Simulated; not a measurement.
**H₄O₂S₂Zr: a spread of methods and bases**

Aim: run H₄O₂S₂Zr under a spread of inputs, and see what each costs and gives.

Computed with an electronic-structure code, Gaussian basis. Level: the settings change from run to run.

**1. The relaxed structure**

The structure was relaxed beforehand with PBE0-D4 in a triple-zeta def2 set. Zr takes a core potential in def2 sets; no spin-orbit term is included.

SMILES `[OH][Zr]([OH])([SH])[SH]`, 9 atoms, charge 0, spin multiplicity 1.

Atoms are counted from 1 here; the program's logs count them from 0.

Bond lengths: O1–Zr2 1.902 Å, O1–H6 0.953 Å, Zr2–O3 1.902 Å, Zr2–S4 2.460 Å, Zr2–S5 2.460 Å, O3–H7 0.953 Å, S4–H8 1.347 Å, S5–H9 1.347 Å. Angles: Zr2–O1–H6 168.8°, O1–Zr2–O3 116.5°, O1–Zr2–S4 104.1°, O1–Zr2–S5 111.3°, O3–Zr2–S4 111.2°, O3–Zr2–S5 104.1°, S4–Zr2–S5 109.6°, Zr2–O3–H7 168.6°, Zr2–S4–H8 91.7°, Zr2–S5–H9 91.7°.

As a file:

```xyz
9

O    -1.1129    0.4684    1.5882
Zr    0.0568    0.0298    0.1542
O     1.9102   -0.0668    0.5694
S    -0.7862   -2.1302   -0.6672
S    -0.0685    1.7031   -1.6448
H    -1.5547    0.7872    2.3704
H     2.7789   -0.1728    0.9473
H     0.1845   -2.2014   -1.5983
H    -1.4080    1.5826   -1.7191
```

**2. LC-wPBE/x2c-TZVPPall**

This run has the search for lower states set to light.

Contents of in.yaml:

```yaml
crystal:
  periodic: [false, false, false]
  atoms:
    - {symbol: O, position_ang: [-1.112903, 0.468439, 1.588154]}
    - {symbol: Zr, position_ang: [0.056781, 0.029821, 0.154153]}
    - {symbol: O, position_ang: [1.910212, -0.066814, 0.569434]}
    - {symbol: S, position_ang: [-0.786232, -2.130195, -0.667245]}
    - {symbol: S, position_ang: [-0.068546, 1.703121, -1.644823]}
    - {symbol: H, position_ang: [-1.554690, 0.787209, 2.370376]}
    - {symbol: H, position_ang: [2.778941, -0.172808, 0.947329]}
    - {symbol: H, position_ang: [0.184457, -2.201415, -1.598251]}
    - {symbol: H, position_ang: [-1.408029, 1.582631, -1.719136]}
basis:
  gaussian: {orbitals: x2c-TZVPPall}
hamiltonian: {xc: {name: LC-wPBE}}
scf: {lower_state_search: light}
output: {forces: true}
```

The run is started by

```sh
dft run in.yaml --threads 4 --pin off --events-out ev --progress --plain --max-ram 10444MiB
```

The log of the run:

```text
Functional definition: LC-wPBE
  name "LC-wPBE"
  cite "Vydrov & Scuseria, J. Chem. Phys. 125, 234109 (2006) doi:10.1063/1.2409292"
  cite "Heyd & Scuseria, J. Chem. Phys. 120, 7274 (2004) doi:10.1063/1.1668634"
  cite "Ernzerhof & Perdew, J. Chem. Phys. 109, 3313 (1998) doi:10.1063/1.476928"
  cite "Perdew, Burke & Ernzerhof, Phys. Rev. Lett. 77, 3865 (1996) doi:10.1103/PhysRevLett.77.3865"
  parent pbe
  parameter omega = 0.4/bohr
  exchange = pbe_x_sr(omega) + exact_x_lr(omega)
  correlation = pbe_c
1661 factors; their error is unknown
448 factors; integrals over basis functions are off by at most 2.7e-5 eV
mean field evaluation 1: about -123790.6499 eV, gradient 7.9e1 eV
mean field evaluation 2: about -123780.7456 eV, gradient 1.1e2 eV
mean field evaluation 4: about -123800.9023 eV, gradient 3.0e0 eV
mean field evaluation 8: about -123800.9172 eV, gradient 7.2e-2 eV
mean field evaluation 16: about -123800.8924 eV, gradient 2.9e-4 eV
mean field -123800.89237277 eV, -4549.5988794406 hartree, gradient 9.1e-6 eV, S^2 0.000000; 0 other end points of the search recorded, 0 dependent functions left out
the calculation of the forces begins
reference -123800.89237278 eV, -4549.5988794410 hartree; 46, 46 occupied and 235, 235 virtual orbitals, 1661 factors
Total energy: -123800.89237278 eV, -4549.5988794410 hartree
Relativity: scalar
Atom 0 at    -1.112903     0.468439     1.588154 Å, force     0.109219     0.009305    -0.035393 eV/Å
Atom 1 at     0.056781     0.029821     0.154153 Å, force    -0.014617    -0.008593    -0.042695 eV/Å
Atom 2 at     1.910212    -0.066814     0.569434 Å, force    -0.104116    -0.006959     0.048432 eV/Å
Atom 3 at    -0.786232    -2.130195    -0.667245 Å, force     0.162660     0.055489    -0.082448 eV/Å
Atom 4 at    -0.068546     1.703121    -1.644823 Å, force    -0.171937    -0.061101     0.061850 eV/Å
Atom 5 at    -1.554690     0.787209     2.370376 Å, force     0.019808    -0.027374    -0.050127 eV/Å
Atom 6 at     2.778941    -0.172808     0.947329 Å, force    -0.051080     0.013172    -0.032592 eV/Å
Atom 7 at     0.184457    -2.201415    -1.598251 Å, force    -0.125359     0.010975     0.121409 eV/Å
Atom 8 at    -1.408029     1.582631    -1.719136 Å, force     0.175421     0.015086     0.011565 eV/Å
Dipole moment:     0.236155     0.117528     0.640228 e Å
```

It took 4.2 s on 4 threads of Intel Xeon 6975P-C, shared host; peak memory 0.73 GiB.

Largest force 0.193 eV/Å, dipole 3.33 D.

**3. r2SCANh/x2c-TZVPPall**

This run has charge -1, multiplicity 2, restricted open-shell orbitals.

Edit in.yaml of step 2 so:

```diff
@@ -14,4 +14,5 @@
   gaussian: {orbitals: x2c-TZVPPall}
-hamiltonian: {xc: {name: LC-wPBE}}
-scf: {lower_state_search: light}
+total_charge: -1
+magnetization: {spin_polarized: false, initial_magnetization: 1}
+hamiltonian: {xc: {name: r2SCANh}}
 output: {forces: true}
```

Same command.

The log of the run:

```text
Functional definition: r2SCANh
  name "r2SCANh"
  cite "Bursch, Neugebauer, Ehlert & Grimme, J. Chem. Phys. 156, 134105 (2022) doi:10.1063/5.0086040"
  cite "Furness, Kaplan, Ning, Perdew & Sun, J. Phys. Chem. Lett. 11, 8208 (2020) doi:10.1021/acs.jpclett.0c02405"
  cite "Furness, Kaplan, Ning, Perdew & Sun, J. Phys. Chem. Lett. 11, 9248 (2020) doi:10.1021/acs.jpclett.0c03077"
  parent r2scan
  parameter a = 0.1
  parameter k0 = 0.174
  parameter k1 = 0.065
  parameter a1 = 4.9479
  exchange = (1 - a)*r2scan_x(k0 = k0, k1 = k1, a1 = a1) + a*exact_x
  correlation = r2scan_c
1685 factors; their error is unknown
mean field evaluation 1: about -123808.9712 eV, gradient 5.8e1 eV
mean field evaluation 2: about -123789.0857 eV, gradient 1.2e2 eV
mean field evaluation 4: about -123813.1373 eV, gradient 2.5e1 eV
mean field evaluation 8: about -123814.7848 eV, gradient 2.1e0 eV
mean field evaluation 16: about -123808.9683 eV, gradient 5.8e1 eV
mean field evaluation 32: about -123814.9123 eV, gradient 8.3e-6 eV
mean field evaluation 64: about -123814.8092 eV, gradient 5.7e-1 eV
mean field evaluation 96: about -123814.8860 eV, gradient 3.9e-1 eV
mean field -123814.91233886 eV, -4550.1141036911 hartree, gradient 8.3e-6 eV, S^2 0.750000; 12 other end points of the search recorded, 0 dependent functions left out
the calculation of the forces begins
reference -123814.91237469 eV, -4550.1141050080 hartree; 47, 46 occupied and 234, 235 virtual orbitals, 1685 factors
Total energy: -123814.91237469 eV, -4550.1141050080 hartree
Relativity: scalar
Atom 0 at    -1.112903     0.468439     1.588154 Å, force    -0.757889     0.400840     0.852564 eV/Å
Atom 1 at     0.056781     0.029821     0.154153 Å, force    -0.151616    -0.073140    -0.419163 eV/Å
Atom 2 at     1.910212    -0.066814     0.569434 Å, force     1.156566    -0.194269     0.246556 eV/Å
Atom 3 at    -0.786232    -2.130195    -0.667245 Å, force    -0.043913    -0.250680    -0.124511 eV/Å
Atom 4 at    -0.068546     1.703121    -1.644823 Å, force    -0.073102     0.188958    -0.192008 eV/Å
Atom 5 at    -1.554690     0.787209     2.370376 Å, force     0.150955     0.157685     0.090217 eV/Å
Atom 6 at     2.778941    -0.172808     0.947329 Å, force    -0.035089    -0.104171     0.212837 eV/Å
Atom 7 at     0.184457    -2.201415    -1.598251 Å, force     0.162642    -0.221034    -0.408757 eV/Å
Atom 8 at    -1.408029     1.582631    -1.719136 Å, force    -0.408554     0.095811    -0.257734 eV/Å
Dipole moment:     0.004242     0.003423     0.025638 e Å
```

It took 2.2 min on 4 threads of Intel Xeon 6975P-C, shared host; peak memory 2.2 GiB.

Largest force 1.209 eV/Å.

**4. r2SCAN50/def2-TZVPP**

Set apart from the defaults: unrestricted orbitals, finite nuclei.

Edit in.yaml of step 3 so:

```diff
@@ -13,6 +13,5 @@
 basis:
-  gaussian: {orbitals: x2c-TZVPPall}
-total_charge: -1
-magnetization: {spin_polarized: false, initial_magnetization: 1}
-hamiltonian: {xc: {name: r2SCANh}}
+  gaussian: {orbitals: def2-TZVPP, nuclear_model: gaussian}
+magnetization: {spin_polarized: true, initial_magnetization: 0}
+hamiltonian: {xc: {name: r2SCAN50}}
 output: {forces: true}
```

The command is unchanged.

The log of the run:

```text
Functional definition: r2SCAN50
  name "r2SCAN50"
  cite "Bursch, Neugebauer, Ehlert & Grimme, J. Chem. Phys. 156, 134105 (2022) doi:10.1063/5.0086040"
  cite "Furness, Kaplan, Ning, Perdew & Sun, J. Phys. Chem. Lett. 11, 8208 (2020) doi:10.1021/acs.jpclett.0c02405"
  cite "Furness, Kaplan, Ning, Perdew & Sun, J. Phys. Chem. Lett. 11, 9248 (2020) doi:10.1021/acs.jpclett.0c03077"
  parent r2scan
  parameter a = 0.5
  parameter k0 = 0.174
  parameter k1 = 0.065
  parameter a1 = 4.9479
  exchange = (1 - a)*r2scan_x(k0 = k0, k1 = k1, a1 = a1) + a*exact_x
  correlation = r2scan_c
1670 factors; their error is unknown
mean field evaluation 1: about -27104.4100 eV, gradient 5.1e1 eV
mean field evaluation 2: about -27093.3085 eV, gradient 7.5e1 eV
mean field evaluation 4: about -27112.9457 eV, gradient 2.2e0 eV
mean field evaluation 8: about -27112.9672 eV, gradient 4.2e-2 eV
mean field evaluation 16: about -27113.0808 eV, gradient 8.5e-5 eV
mean field -27113.08076691 eV, -996.3873402778 hartree, gradient 8.5e-5 eV, S^2 0.000000; 0 other end points of the search recorded, 0 dependent functions left out
the calculation of the forces begins
reference -27113.08078228 eV, -996.3873408425 hartree; 32, 32 occupied and 226, 226 virtual orbitals, 1670 factors
Total energy: -27113.08078228 eV, -996.3873408425 hartree
Atom 0 at    -1.112903     0.468439     1.588154 Å, force    -0.060244     0.143074     0.278118 eV/Å
Atom 1 at     0.056781     0.029821     0.154153 Å, force     0.104311     0.050729     0.278874 eV/Å
Atom 2 at     1.910212    -0.066814     0.569434 Å, force     0.238657    -0.054429     0.206990 eV/Å
Atom 3 at    -0.786232    -2.130195    -0.667245 Å, force     0.258512     0.048040    -0.184347 eV/Å
Atom 4 at    -0.068546     1.703121    -1.644823 Å, force    -0.310559    -0.075856     0.047337 eV/Å
Atom 5 at    -1.554690     0.787209     2.370376 Å, force     0.334923    -0.237333    -0.587164 eV/Å
Atom 6 at     2.778941    -0.172808     0.947329 Å, force    -0.655572     0.078893    -0.281607 eV/Å
Atom 7 at     0.184457    -2.201415    -1.598251 Å, force    -0.227849     0.019816     0.221051 eV/Å
Atom 8 at    -1.408029     1.582631    -1.719136 Å, force     0.317822     0.027065     0.020747 eV/Å
Dipole moment:     0.226334     0.112585     0.613651 e Å
```

Wall time 7.5 s (4 threads of Intel Xeon 6975P-C, shared host); peak memory 1.1 GiB.

Largest force 0.718 eV/Å, dipole 3.19 D, ⟨S²⟩ 0.000.

**5. r2SCAN/def2-SVP**

This run has atoms shaken by 0.15 Å, a point charge of -1.00 e beside it, D3(BJ) dispersion.

Contents of in.yaml:

```yaml
crystal:
  periodic: [false, false, false]
  atoms:
    - {symbol: O, position_ang: [-1.334369, 0.388800, 1.416373]}
    - {symbol: Zr, position_ang: [0.024414, 0.113143, 0.308928]}
    - {symbol: O, position_ang: [2.066809, -0.045691, 0.776283]}
    - {symbol: S, position_ang: [-0.779117, -2.152450, -0.560105]}
    - {symbol: S, position_ang: [-0.157702, 1.429712, -1.546165]}
    - {symbol: H, position_ang: [-1.565821, 0.831584, 2.308132]}
    - {symbol: H, position_ang: [2.712066, -0.220491, 0.971916]}
    - {symbol: H, position_ang: [0.030798, -2.076814, -1.631235]}
    - {symbol: H, position_ang: [-1.557841, 1.561679, -1.774276]}
basis:
  gaussian: {orbitals: def2-SVP, point_charges: [{charge: -1.00, position_ang: [6.392, -0.279, 0.026]}]}
hamiltonian: {xc: {name: r2SCAN}, dispersion: d3bj}
output: {forces: true}
```

Same command.

The log of the run:

```text
Warning: the engine holds no damping parameters fitted to this dispersion correction and functional, so the run takes those fitted to r2scan beside the three-body term, which d3bj leaves out (hamiltonian.dispersion, under Limitations)
Functional definition: r2SCAN
  name "r2SCAN"
  cite "Furness, Kaplan, Ning, Perdew & Sun, J. Phys. Chem. Lett. 11, 8208 (2020) doi:10.1021/acs.jpclett.0c02405"
  cite "Furness, Kaplan, Ning, Perdew & Sun, J. Phys. Chem. Lett. 11, 9248 (2020) doi:10.1021/acs.jpclett.0c03077"
  parent r2scan
  parameter k0 = 0.174
  parameter k1 = 0.065
  parameter a1 = 4.9479
  exchange = r2scan_x(k0 = k0, k1 = k1, a1 = a1)
  correlation = r2scan_c
1206 factors; their error is unknown
mean field evaluation 1: about -27085.8913 eV, gradient 8.5e1 eV
mean field evaluation 2: about -26915.8992 eV, gradient 2.5e2 eV
mean field evaluation 4: about -27097.6212 eV, gradient 2.7e1 eV
mean field evaluation 8: about -27099.2449 eV, gradient 5.9e-1 eV
mean field evaluation 16: about -27099.1924 eV, gradient 1.7e-4 eV
mean field -27099.19242776 eV, -995.8769532278 hartree, gradient 1.5e-5 eV, S^2 0.000000; 0 other end points of the search recorded, 0 dependent functions left out
the calculation of the forces begins
reference -27099.19246154 eV, -995.8769544693 hartree; 32, 32 occupied and 83, 83 virtual orbitals, 1206 factors
Total energy: -27099.26370875 eV, -995.8795727561 hartree
Atom 0 at    -1.334369     0.388800     1.416373 Å, force    -4.439230     2.608514     6.174144 eV/Å
Atom 1 at     0.024414     0.113143     0.308928 Å, force     7.566201    -4.439380    -1.456776 eV/Å
Atom 2 at     2.066809    -0.045691     0.776283 Å, force   -40.307498    10.382949   -11.635155 eV/Å
Atom 3 at    -0.779117    -2.152450    -0.560105 Å, force     0.022026     0.694983     0.415823 eV/Å
Atom 4 at    -0.157702     1.429712    -1.546165 Å, force    -1.644151     2.130985    -2.751734 eV/Å
Atom 5 at    -1.565821     0.831584     2.308132 Å, force     0.212571    -1.254080    -2.120319 eV/Å
Atom 6 at     2.712066    -0.220491     0.971916 Å, force    36.923749    -9.852613    11.017688 eV/Å
Atom 7 at     0.030798    -2.076814    -1.631235 Å, force     0.202898    -0.043514    -0.136476 eV/Å
Atom 8 at    -1.557841     1.561679    -1.774276 Å, force     1.523954    -0.227252     0.440788 eV/Å
Dipole moment:     0.105556     0.542894     0.638618 e Å
```

Wall time 1.6 s (4 threads of Intel Xeon 6975P-C, shared host).

Largest force 43.219 eV/Å, dipole 4.06 D.

**6. revPBE0/def2-TZVPD**

This run has coordinates scaled by 0.96, the search for lower states set to off.

Contents of in.yaml:

```yaml
crystal:
  periodic: [false, false, false]
  atoms:
    - {symbol: O, position_ang: [-1.068387, 0.449701, 1.524627]}
    - {symbol: Zr, position_ang: [0.054510, 0.028628, 0.147987]}
    - {symbol: O, position_ang: [1.833804, -0.064141, 0.546657]}
    - {symbol: S, position_ang: [-0.754783, -2.044987, -0.640555]}
    - {symbol: S, position_ang: [-0.065804, 1.634996, -1.579030]}
    - {symbol: H, position_ang: [-1.492503, 0.755720, 2.275561]}
    - {symbol: H, position_ang: [2.667783, -0.165896, 0.909436]}
    - {symbol: H, position_ang: [0.177079, -2.113358, -1.534321]}
    - {symbol: H, position_ang: [-1.351708, 1.519326, -1.650371]}
basis:
  gaussian: {orbitals: def2-TZVPD}
hamiltonian: {xc: {name: revPBE0}}
scf: {lower_state_search: off}
```

The command is unchanged.

The log of the run:

```text
Functional definition: revPBE0
  name "revPBE0"
  cite "Zhang & Yang, Phys. Rev. Lett. 80, 890 (1998) doi:10.1103/PhysRevLett.80.890"
  cite "Adamo & Barone, J. Chem. Phys. 110, 6158 (1999) doi:10.1063/1.478522"
  cite "Perdew, Burke & Ernzerhof, Phys. Rev. Lett. 77, 3865 (1996) doi:10.1103/PhysRevLett.77.3865"
  parameter a = 0.25
  parameter kappa = 1.245
  parameter beta = 0.06672455060314922
  exchange = (1 - a)*pbe_x(kappa = kappa, mu = beta*pi^2/3) + a*exact_x
  correlation = pbe_c(beta = beta)
these checks for a lower state are left out or cut short: stability, starts, cluster_reference, orbital_swaps, neighbouring_geometries, increment
1601 factors; their error is unknown
mean field evaluation 1: about -27102.1310 eV, gradient 8.4e1 eV
mean field evaluation 2: about -27069.0447 eV, gradient 1.6e2 eV
mean field evaluation 4: about -27113.2654 eV, gradient 7.5e0 eV
mean field evaluation 8: about -27113.4107 eV, gradient 1.5e-1 eV
mean field evaluation 16: about -27113.4985 eV, gradient 6.4e-5 eV
mean field -27113.49849405 eV, -996.4026914669 hartree, gradient 1.6e-6 eV, S^2 0.000000; 0 other end points of the search recorded, 0 dependent functions left out
reference -27113.49857243 eV, -996.4026943474 hartree; 32, 32 occupied and 216, 216 virtual orbitals, 1601 factors
Total energy: -27113.49857243 eV, -996.4026943474 hartree
Checks for a lower state left out: stability, starts, cluster_reference, orbital_swaps, neighbouring_geometries, increment
```

Run time: 1.9 s. Hardware: 4 threads of Intel Xeon 6975P-C, shared host; peak memory 0.6 GiB.

**7. wPBEh/def2-TZVPD**

Options: multiplicity 3.

Contents of in.yaml:

```yaml
crystal:
  periodic: [false, false, false]
  atoms:
    - {symbol: O, position_ang: [-1.112903, 0.468439, 1.588154]}
    - {symbol: Zr, position_ang: [0.056781, 0.029821, 0.154153]}
    - {symbol: O, position_ang: [1.910212, -0.066814, 0.569434]}
    - {symbol: S, position_ang: [-0.786232, -2.130195, -0.667245]}
    - {symbol: S, position_ang: [-0.068546, 1.703121, -1.644823]}
    - {symbol: H, position_ang: [-1.554690, 0.787209, 2.370376]}
    - {symbol: H, position_ang: [2.778941, -0.172808, 0.947329]}
    - {symbol: H, position_ang: [0.184457, -2.201415, -1.598251]}
    - {symbol: H, position_ang: [-1.408029, 1.582631, -1.719136]}
basis:
  gaussian: {orbitals: def2-TZVPD}
magnetization: {spin_polarized: true, initial_magnetization: 2}
hamiltonian: {xc: {name: wPBEh}}
output: {forces: true}
```

The command is unchanged.

The log of the run:

```text
Functional definition: wPBEh
  name "wPBEh"
  cite "Heyd, Scuseria & Ernzerhof, J. Chem. Phys. 118, 8207 (2003) doi:10.1063/1.1564060"
  cite "Krukau, Vydrov, Izmaylov & Scuseria, J. Chem. Phys. 125, 224106 (2006) doi:10.1063/1.2404663"
  cite "Heyd & Scuseria, J. Chem. Phys. 120, 7274 (2004) doi:10.1063/1.1668634"
  cite "Ernzerhof & Perdew, J. Chem. Phys. 109, 3313 (1998) doi:10.1063/1.476928"
  cite "Perdew, Burke & Ernzerhof, Phys. Rev. Lett. 77, 3865 (1996) doi:10.1103/PhysRevLett.77.3865"
  parent pbe
  parameter a = 0.25
  parameter omega = 0.11/bohr
  exchange = wpbe_x - a*pbe_x_sr(omega) + a*exact_x_sr(omega)
  correlation = pbe_c
1601 factors; their error is unknown
172 factors; integrals over basis functions are off by at most 1.5e-6 eV
mean field evaluation 1: about -27090.8931 eV, gradient 6.2e1 eV
mean field evaluation 2: about -26989.4164 eV, gradient 1.5e2 eV
mean field evaluation 4: about -27103.7532 eV, gradient 9.3e0 eV
mean field evaluation 8: about -27104.2202 eV, gradient 6.1e-1 eV
mean field evaluation 16: about -27104.3703 eV, gradient 1.7e-1 eV
mean field evaluation 32: about -27104.3704 eV, gradient 8.3e-5 eV
mean field evaluation 64: about -27104.1111 eV, gradient 1.1e0 eV
mean field -27104.37039634 eV, -996.0672400633 hartree, gradient 1.8e-6 eV, S^2 2.008982; 10 other end points of the search recorded, 0 dependent functions left out
the calculation of the forces begins
reference -27104.37048570 eV, -996.0672433473 hartree; 33, 31 occupied and 215, 217 virtual orbitals, 1601 factors
Total energy: -27104.37048570 eV, -996.0672433473 hartree
Atom 0 at    -1.112903     0.468439     1.588154 Å, force    -1.045272     0.551659     0.774363 eV/Å
Atom 1 at     0.056781     0.029821     0.154153 Å, force     0.616297     0.313478     1.659568 eV/Å
Atom 2 at     1.910212    -0.066814     0.569434 Å, force     1.356773    -0.398197     0.063502 eV/Å
Atom 3 at    -0.786232    -2.130195    -0.667245 Å, force    -0.290370    -1.166893    -0.822747 eV/Å
Atom 4 at    -0.068546     1.703121    -1.644823 Å, force    -0.436204     0.796782    -1.130632 eV/Å
Atom 5 at    -1.554690     0.787209     2.370376 Å, force    -0.029635    -0.047617    -0.025586 eV/Å
Atom 6 at     2.778941    -0.172808     0.947329 Å, force    -0.000768     0.033983    -0.052261 eV/Å
Atom 7 at     0.184457    -2.201415    -1.598251 Å, force    -0.107986    -0.227856    -0.188814 eV/Å
Atom 8 at    -1.408029     1.582631    -1.719136 Å, force    -0.062835     0.144661    -0.277392 eV/Å
Dipole moment:     0.075345     0.037585     0.205034 e Å
```

Wall time 38 s (4 threads of Intel Xeon 6975P-C, shared host); peak memory 1.7 GiB.

Largest force 1.798 eV/Å, dipole 1.06 D, ⟨S²⟩ 2.009.

**8. B97M-V/def2-TZVPP**

Set apart from the defaults: a point charge of 0.50 e beside it.

Edit in.yaml of step 7 so:

```diff
@@ -13,5 +13,3 @@
 basis:
-  gaussian: {orbitals: def2-TZVPD}
-magnetization: {spin_polarized: true, initial_magnetization: 2}
-hamiltonian: {xc: {name: wPBEh}}
-output: {forces: true}
+  gaussian: {orbitals: def2-TZVPP, point_charges: [{charge: 0.50, position_ang: [5.651, -0.163, -0.565]}]}
+hamiltonian: {xc: {name: B97M-V}}
```

Launched as before.

The log of the run:

```text
Functional definition: B97M-V
  name "B97M-V"
  cite "Mardirossian & Head-Gordon, J. Chem. Phys. 142, 074111 (2015) doi:10.1063/1.4907719"
  cite "Becke, J. Chem. Phys. 107, 8554 (1997) doi:10.1063/1.475007"
  cite "Vydrov & Van Voorhis, J. Chem. Phys. 133, 244103 (2010) doi:10.1063/1.3521275"
  # Of w^i u^j: cxij and so on, Table III.
  parameter cx00 = 1.000
  parameter cx01 = 1.308
  parameter cx02 = 1.901
  parameter cx10 = 0.416
  parameter cx11 = 3.070
  parameter css00 = 1.000
  parameter css02 = -1.855
  parameter css10 = -5.668
  parameter css32 = -20.497
  parameter css42 = -20.364
  parameter cos00 = 1.000
  parameter cos01 = 1.573
  parameter cos03 = -6.298
  parameter cos10 = 2.535
  parameter cos32 = -6.427
  parameter b = 6.0
  parameter c = 0.01
  gx(w, u) = cx00 + cx01*u + cx02*u^2 + (cx10 + cx11*u)*w
  gss(w, u) = css00 + css02*u^2 + css10*w + (css32*w^3 + css42*w^4)*u^2
  gos(w, u) = cos00 + cos01*u + cos03*u^3 + cos10*w + cos32*w^3*u^2
  exchange = spin_sum(e_x_unif_s*gx(b97_w, b97_u_x))
  correlation = spin_sum(e_c_pw_mod_same_spin*gss(b97_w, b97_u_same))
      + integral(e_c_pw_mod_opposite_spin*gos(b97_w_opposite, b97_u_opposite)) + vv10(b, c)
1418 factors; their error is unknown
mean field evaluation 1: about -27099.1855 eV, gradient 9.0e1 eV
mean field evaluation 2: about -26977.9566 eV, gradient 2.5e2 eV
mean field evaluation 4: about -27111.9463 eV, gradient 2.2e1 eV
mean field evaluation 8: about -27113.2727 eV, gradient 4.0e-1 eV
mean field evaluation 16: about -27113.2692 eV, gradient 7.6e-4 eV
mean field -27113.26915263 eV, -996.3942633251 hartree, gradient 2.7e-5 eV, S^2 0.000000; 0 other end points of the search recorded, 0 dependent functions left out
reference -27113.26926041 eV, -996.3942672862 hartree; 32, 32 occupied and 226, 226 virtual orbitals, 1418 factors
Total energy: -27113.26926041 eV, -996.3942672862 hartree
```

Wall time 5 s (4 threads of Intel Xeon 6975P-C, shared host); peak memory 0.51 GiB.

(Continued in part 2 of 2.)
